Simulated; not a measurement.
# Cs3Sb: the cost of one run


1 further run of the same task is left out (it didn't finish).

## Step 1: The structure to begin with

The structure is cubic, space group Fm-3m (No. 225). Conventional cell: a = 9.246 Å, b = 9.246 Å, c = 9.246 Å, α = 90.00°, β = 90.00°, γ = 90.00°. Around Cs (site symmetry -43m) lie 4 Cs at 4.00 Å and 4 Sb at 4.00 Å. Cs (site symmetry m-3m) is surrounded by 8 Cs at 4.00 Å. Around Sb (site symmetry m-3m) lie 8 Cs at 4.00 Å.

Structure file:

```cif
data_structure
_symmetry_space_group_name_H-M 'Fm-3m'
_symmetry_Int_Tables_number 225
_cell_length_a 9.2456
_cell_length_b 9.2456
_cell_length_c 9.2456
_cell_angle_alpha 90.000
_cell_angle_beta 90.000
_cell_angle_gamma 90.000
_cell_volume 790.31
loop_
_atom_site_label
_atom_site_type_symbol
_atom_site_symmetry_multiplicity
_atom_site_Wyckoff_symbol
_atom_site_fract_x
_atom_site_fract_y
_atom_site_fract_z
_atom_site_occupancy
Cs1 Cs 8 c 0.25000 0.25000 0.75000 1
Cs2 Cs 4 b 0.50000 0.00000 0.00000 1
Sb1 Sb 4 a 0.00000 0.00000 0.00000 1
```

The structure comes from the Materials Project (structure only).

## Step 2: Functional and cell changed: PBEsol

What differs from the listed cell: strain xx, yy, zz, yz, xz, xy = -0.1, -0.1, -0.1, +0.0, +0.0, +0.0 %.

File input.yaml:

```yaml
crystal:
  lattice:
    - [0.0, 4.6173254354, 4.6173254354]
    - [4.6173254354, 0.0, 4.6173254354]
    - [4.6173254354, 4.6173254354, 0.0]
  atoms:
    - { symbol: Cs, position: [0.75, 0.75, 0.75] }
    - { symbol: Cs, position: [0.25, 0.25, 0.25] }
    - { symbol: Cs, position: [0.5, 0.5, 0.5] }
    - { symbol: Sb, position: [0.0, 0.0, 0.0] }
basis:
  ecutwfc: 420
kpoints:
  mp_grid: { grid: [8, 8, 8] }
hamiltonian:
  xc: pbesol
scf:
  occupations: { method: gaussian, width: 0.05 }
output:
  forces: true
  stress: true
  eigenvalues: true
  write_density: true
  write_potential: true
  elf: true
  volumetric_format: npy
```

The run is started by

```console
$ dft run input.yaml --threads 1 --pin off --max-ram 1331MiB --backend cpu --events-out ev --progress --plain --runs-dir out
```

Q: Estimate wall time and peak memory on 1 thread of an x86-64 CPU, shared host.

About 26 s, with a peak of 0.49 GiB.
